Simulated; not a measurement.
# CHGaN+ (triplet): one geometry, many settings

What do other methods and options give for CHGaN+ (triplet) at this geometry, and how long do they take?

Method: the settings change from run to run; program: unnamed code, Gaussian basis.

19 further runs of the same task are left out: 6 that didn't finish, 13 set aside as unsound or not needed.

## 1. The geometry

The geometry is a PBE0/def2-TZVP stationary point (not a proven minimum) of the parent state, kept for this charge and spin. No spin-orbit coupling is included. The filled d shell of Ga may be among the frozen orbitals whatever the setting's name suggests; the logs give the count.

4 atoms, charge 1, spin multiplicity 3.

Atoms are counted from 1 here; the program's logs count them from 0.

Bond lengths: Ga1–C2 1.835 Å, C2–N3 1.210 Å, N3–H4 1.011 Å. Angles: Ga1–C2–N3 173.7°, C2–N3–H4 130.3°.

## 2. MP2 on UHF/cc-pVDZ

in.yaml reads:

```yaml
crystal:
  periodic: [false, false, false]
  atoms:
    - {symbol: Ga, position_ang: [0.000000, -0.120036, 2.160747]}
    - {symbol: C, position_ang: [0.000004, -0.109565, 0.325504]}
    - {symbol: N, position_ang: [-0.000001, -0.234964, -0.877884]}
    - {symbol: H, position_ang: [-0.000002, 0.464565, -1.608367]}
basis:
  gaussian: {orbitals: cc-pVDZ}
total_charge: 1
magnetization: {spin_polarized: true, initial_magnetization: 2}
correlation: {method: mp2, electrons: valence}
```

Started as:

```bash
$ dft run in.yaml --threads 1 --pin off --events-out ev --progress --plain --max-ram 2393MiB
```

Output:

```text
Functional definition: HF
  name "HF"
  cite "Fock, Z. Phys. 61, 126 (1930) doi:10.1007/BF01340294"
  parent pbe
  exchange = exact_x
  correlation = 0
638 factors; integrals over basis functions are off by at most 1.5e-3 eV
mean field evaluation 1: about -54844.6618 eV, gradient 3.5e1 eV
mean field evaluation 2: about -54844.8017 eV, gradient 3.4e1 eV
mean field evaluation 4: about -54851.5389 eV, gradient 4.6e0 eV
mean field evaluation 8: about -54851.8435 eV, gradient 6.5e-1 eV
mean field evaluation 16: about -54851.8854 eV, gradient 1.2e-1 eV
mean field evaluation 32: about -54851.8954 eV, gradient 4.0e-4 eV
mean field evaluation 64: about -54851.8888 eV, gradient 4.3e-1 eV
mean field evaluation 96: about -54842.1635 eV, gradient 3.2e1 eV
mean field evaluation 128: about -54851.4649 eV, gradient 4.6e0 eV
mean field evaluation 160: about -54851.8954 eV, gradient 3.2e-4 eV
mean field -54851.89539475 eV, -2015.7699758070 hartree, gradient 5.1e-6 eV, S^2 2.092817; 8 other end points of the search recorded, 0 dependent functions left out
11 core orbitals not correlated: weight in the atoms' cores, before any rotation towards them, 1.000 or more for the frozen orbitals, at most 0.000 for the correlated occupied ones
reference -54851.89539475 eV, -2015.7699758070 hartree; 12, 10 occupied and 37, 39 virtual orbitals, 638 factors
second order -8.45504289 eV of doubles, -0.00000000 eV of singles
Total energy: -54860.35043764 eV, -2016.0806929020 hartree
```

It took 4.3 s on 1 thread of Arm Neoverse V1, shared host.

From the report: ⟨S²⟩ of the determinant 2.093 (pure triplet: 2.00).

## 3. BCCD on UHF/cc-pVDZ

Edit in.yaml of step 2 so:

```diff
@@ -11,2 +11,3 @@
 magnetization: {spin_polarized: true, initial_magnetization: 2}
-correlation: {method: mp2, electrons: valence}
+correlation: {method: bccd, electrons: outside_noble_gas, diis_vectors: 12}
+scf: {omitted_lower_state_checks: [cluster_reference]}
```

Launched as before.

Output:

```text
Functional definition: HF
  name "HF"
  cite "Fock, Z. Phys. 61, 126 (1930) doi:10.1007/BF01340294"
  parent pbe
  exchange = exact_x
  correlation = 0
these checks for a lower state are left out or cut short: cluster_reference
638 factors; integrals over basis functions are off by at most 1.5e-3 eV
mean field evaluation 1: about -54844.6618 eV, gradient 3.5e1 eV
mean field evaluation 2: about -54844.8017 eV, gradient 3.4e1 eV
mean field evaluation 4: about -54851.5389 eV, gradient 4.6e0 eV
mean field evaluation 8: about -54851.8435 eV, gradient 6.5e-1 eV
mean field evaluation 16: about -54851.8854 eV, gradient 1.2e-1 eV
mean field evaluation 32: about -54851.8954 eV, gradient 4.0e-4 eV
mean field evaluation 64: about -54851.8888 eV, gradient 4.3e-1 eV
mean field evaluation 96: about -54842.1635 eV, gradient 3.2e1 eV
mean field evaluation 128: about -54851.4649 eV, gradient 4.6e0 eV
mean field evaluation 160: about -54851.8954 eV, gradient 3.2e-4 eV
mean field -54851.89539475 eV, -2015.7699758070 hartree, gradient 5.1e-6 eV, S^2 2.092817; 8 other end points of the search recorded, 0 dependent functions left out
16 core orbitals not correlated: weight in the atoms' cores, before any rotation towards them, 0.970 or more for the frozen orbitals, at most 0.029 for the correlated occupied ones
reference -54851.89539475 eV, -2015.7699758070 hartree; 7, 5 occupied and 37, 39 virtual orbitals, 638 factors
second order -7.99548647 eV of doubles, -0.00000000 eV of singles
cycle   1  -8.12674621 eV  change   -1.3e-1 eV  update   1.1e-1
cycle   2  -8.46057867 eV  change   -3.3e-1 eV  update   4.7e-2
cycle   3  -8.60707374 eV  change   -1.5e-1 eV  update   3.7e-2
cycle   4  -8.61557923 eV  change   -8.5e-3 eV  update   2.1e-2
cycle   5  -8.59038129 eV  change    2.5e-2 eV  update   1.3e-2
cycle   6  -8.59126210 eV  change   -8.8e-4 eV  update   5.1e-3
cycle   7  -8.58734495 eV  change    3.9e-3 eV  update   2.2e-3
cycle   8  -8.58750159 eV  change   -1.6e-4 eV  update   7.6e-4
cycle   9  -8.58713137 eV  change    3.7e-4 eV  update   3.2e-4
cycle  10  -8.58722648 eV  change   -9.5e-5 eV  update   1.3e-4
cycle  11  -8.58721454 eV  change    1.2e-5 eV  update   5.8e-5
cycle  12  -8.58722751 eV  change   -1.3e-5 eV  update   3.0e-5
cycle  13  -8.58723906 eV  change   -1.2e-5 eV  update   1.7e-5
cycle  14  -8.58722727 eV  change    1.2e-5 eV  update   7.8e-6
WARN: the results are in doubt because among natural orbitals full CI differs from the method by -0.103 eV
Total energy: -54860.48262202 eV, -2016.0855505884 hartree
In doubt: among natural orbitals full CI differs from the method by -0.103 eV
Checks for a lower state left out: cluster_reference
```

It took 6 s on 1 thread of Arm Neoverse V1, shared host.

From the report: ⟨S²⟩ of the determinant 2.093 (pure triplet: 2.00); correlation -8.5872 eV; largest double amplitude 0.08. The program marks this result as in doubt; its last lines say why.

## 4. CCSD on ROHF/def2-SVP

Edit in.yaml of step 3 so:

```diff
@@ -8,6 +8,7 @@
 basis:
-  gaussian: {orbitals: cc-pVDZ}
+  gaussian: {orbitals: def2-SVP}
 total_charge: 1
-magnetization: {spin_polarized: true, initial_magnetization: 2}
-correlation: {method: bccd, electrons: outside_noble_gas, diis_vectors: 12}
+magnetization: {spin_polarized: false, initial_magnetization: 2}
+correlation: {method: ccsd, electrons: outside_noble_gas}
+accuracy: high
 scf: {omitted_lower_state_checks: [cluster_reference]}
```

Same command.

Output:

```text
Functional definition: HF
  name "HF"
  cite "Fock, Z. Phys. 61, 126 (1930) doi:10.1007/BF01340294"
  parent pbe
  exchange = exact_x
  correlation = 0
these checks for a lower state are left out or cut short: cluster_reference
1253 factors; integrals over basis functions are off by at most 8.7e-9 eV
mean field evaluation 1: about -54836.8134 eV, gradient 4.5e1 eV
mean field evaluation 2: about -54836.9311 eV, gradient 4.5e1 eV
mean field evaluation 4: about -54842.5805 eV, gradient 1.6e1 eV
mean field evaluation 8: about -54843.6794 eV, gradient 1.1e0 eV
mean field evaluation 16: about -54843.7158 eV, gradient 4.5e-8 eV
mean field evaluation 32: about -54838.8137 eV, gradient 6.6e0 eV
mean field evaluation 64: about -54843.2644 eV, gradient 1.1e0 eV
mean field -54843.71576562 eV, -2015.4693799809 hartree, gradient 8.2e-8 eV, S^2 2.000000; 5 other end points of the search recorded, 0 dependent functions left out
16 core orbitals not correlated: weight in the atoms' cores, before any rotation towards them, 0.953 or more for the frozen orbitals, at most 0.047 for the correlated occupied ones
reference -54843.71576562 eV, -2015.4693799809 hartree; 7, 5 occupied and 42, 44 virtual orbitals, 1253 factors
second order -8.28043780 eV of doubles, -0.03430531 eV of singles
cycle   1  -8.25187966 eV  change    6.4e-2 eV  update   1.0e-1
cycle   2  -8.58439289 eV  change   -3.3e-1 eV  update   3.7e-2
cycle   3  -8.70398821 eV  change   -1.2e-1 eV  update   2.3e-2
cycle   4  -8.70674198 eV  change   -2.8e-3 eV  update   8.3e-3
cycle   5  -8.70807183 eV  change   -1.3e-3 eV  update   4.0e-3
cycle   6  -8.70810275 eV  change   -3.1e-5 eV  update   1.6e-3
cycle   7  -8.70806069 eV  change    4.2e-5 eV  update   7.8e-4
cycle   8  -8.70820348 eV  change   -1.4e-4 eV  update   3.2e-4
cycle   9  -8.70818053 eV  change    2.3e-5 eV  update   1.5e-4
cycle  10  -8.70813020 eV  change    5.0e-5 eV  update   6.2e-5
cycle  11  -8.70816136 eV  change   -3.1e-5 eV  update   3.2e-5
cycle  12  -8.70816235 eV  change   -9.9e-7 eV  update   1.1e-5
cycle  13  -8.70817146 eV  change   -9.1e-6 eV  update   5.5e-6
cycle  14  -8.70817242 eV  change   -9.5e-7 eV  update   2.3e-6
cycle  15  -8.70817139 eV  change    1.0e-6 eV  update   1.1e-6
cycle  16  -8.70817140 eV  change   -6.0e-9 eV  update   3.9e-7
cycle  17  -8.70817142 eV  change   -1.9e-8 eV  update   1.7e-7
cycle  18  -8.70817150 eV  change   -7.9e-8 eV  update   8.1e-8
cycle  19  -8.70817156 eV  change   -6.4e-8 eV  update   4.4e-8
cycle  20  -8.70817157 eV  change   -1.1e-8 eV  update   3.2e-8
cycle  21  -8.70817137 eV  change    2.1e-7 eV  update   9.0e-8
cycle  22  -8.70817139 eV  change   -1.7e-8 eV  update   2.7e-8
cycle  23  -8.70817137 eV  change    1.9e-8 eV  update   1.1e-8
cycle  24  -8.70817136 eV  change    2.3e-9 eV  update   5.1e-9
cycle  25  -8.70817136 eV  change  -4.8e-10 eV  update   2.6e-9
cycle  26  -8.70817136 eV  change    1.3e-9 eV  update   1.3e-9
Total energy: -54852.42393698 eV, -2015.7893993758 hartree
Checks for a lower state left out: cluster_reference
```

It took 7.5 s on 1 thread of Arm Neoverse V1, shared host; peak memory 0.28 GiB.

From the report: correlation -8.7082 eV; T1 0.028; largest double amplitude 0.08.

## 5. CISD/aug-cc-pVDZ

Edit in.yaml of step 4 so:

```diff
@@ -8,7 +8,6 @@
 basis:
-  gaussian: {orbitals: def2-SVP}
+  gaussian: {orbitals: aug-cc-pVDZ}
 total_charge: 1
 magnetization: {spin_polarized: false, initial_magnetization: 2}
-correlation: {method: ccsd, electrons: outside_noble_gas}
-accuracy: high
-scf: {omitted_lower_state_checks: [cluster_reference]}
+hamiltonian: {pseudopotentials: {relativity: none}}
+correlation: {active_space: {ras: {orbitals: [5, 2, 68], electrons: 12, max_holes: 2, max_particles: 2}, fixed_orbitals: true}}
```

Launched as before.

Output:

```text
Functional definition: HF
  name "HF"
  cite "Fock, Z. Phys. 61, 126 (1930) doi:10.1007/BF01340294"
  parent pbe
  exchange = exact_x
  correlation = 0
963 factors; integrals over basis functions are off by at most 8.9e-4 eV
mean field evaluation 1: about -54843.6867 eV, gradient 5.1e1 eV
mean field evaluation 2: about -54843.7055 eV, gradient 5.1e1 eV
mean field evaluation 4: about -54850.6359 eV, gradient 1.7e1 eV
mean field evaluation 8: about -54851.9344 eV, gradient 1.2e0 eV
mean field evaluation 16: about -54851.9615 eV, gradient 5.2e-4 eV
mean field evaluation 32: about -54851.4123 eV, gradient 5.8e-3 eV
mean field evaluation 64: about -54829.6961 eV, gradient 6.6e1 eV
mean field -54851.96146093 eV, -2015.7724036942 hartree, gradient 1.9e-6 eV, S^2 2.000000; 5 other end points of the search recorded, 0 dependent functions left out
reference -54851.96146093 eV, -2015.7724036942 hartree; 23, 21 occupied and 68, 70 virtual orbitals, 963 factors
state -54860.04487773 eV, -2016.0694637826 hartree
Total energy: -54860.04487773 eV, -2016.0694637826 hartree
```

It took 31 s on 1 thread of Arm Neoverse V1, shared host; peak memory 0.47 GiB.

From the report: 1,006,925 determinants.

## 6. All runs side by side

Where basis and cores are those of an earlier UCCSDT(Q)/cc-pVDZ run (-54860.9748 eV), and the state is the same kind, the miss against it is given. † marks a result that the program doubts.

```tsv
level	correlated	functions	energy (eV)	from UCCSDT(Q) (meV)	time
MP2 on UHF/cc-pVDZ	valence	60	-54860.3504		4.3 s
BCCD on UHF/cc-pVDZ †	outside noble gas	60	-54860.4826	492.2	6 s
CCSD on ROHF/def2-SVP	outside noble gas	65	-54852.4239		7.5 s
CISD/aug-cc-pVDZ	outside noble gas	91	-54860.0449		31 s
```

## 7. What came out

```
quantity                      value
    runs                          4
quickest  MP2 on UHF/cc-pVDZ, 4.3 s
 slowest     CISD/aug-cc-pVDZ, 31 s
```

Total energies in different bases, with other cores or another treatment of relativity can't be set against each other. CISD/aug-cc-pVDZ took 7 times as long as MP2 on UHF/cc-pVDZ; the jobs differ in more than the method.
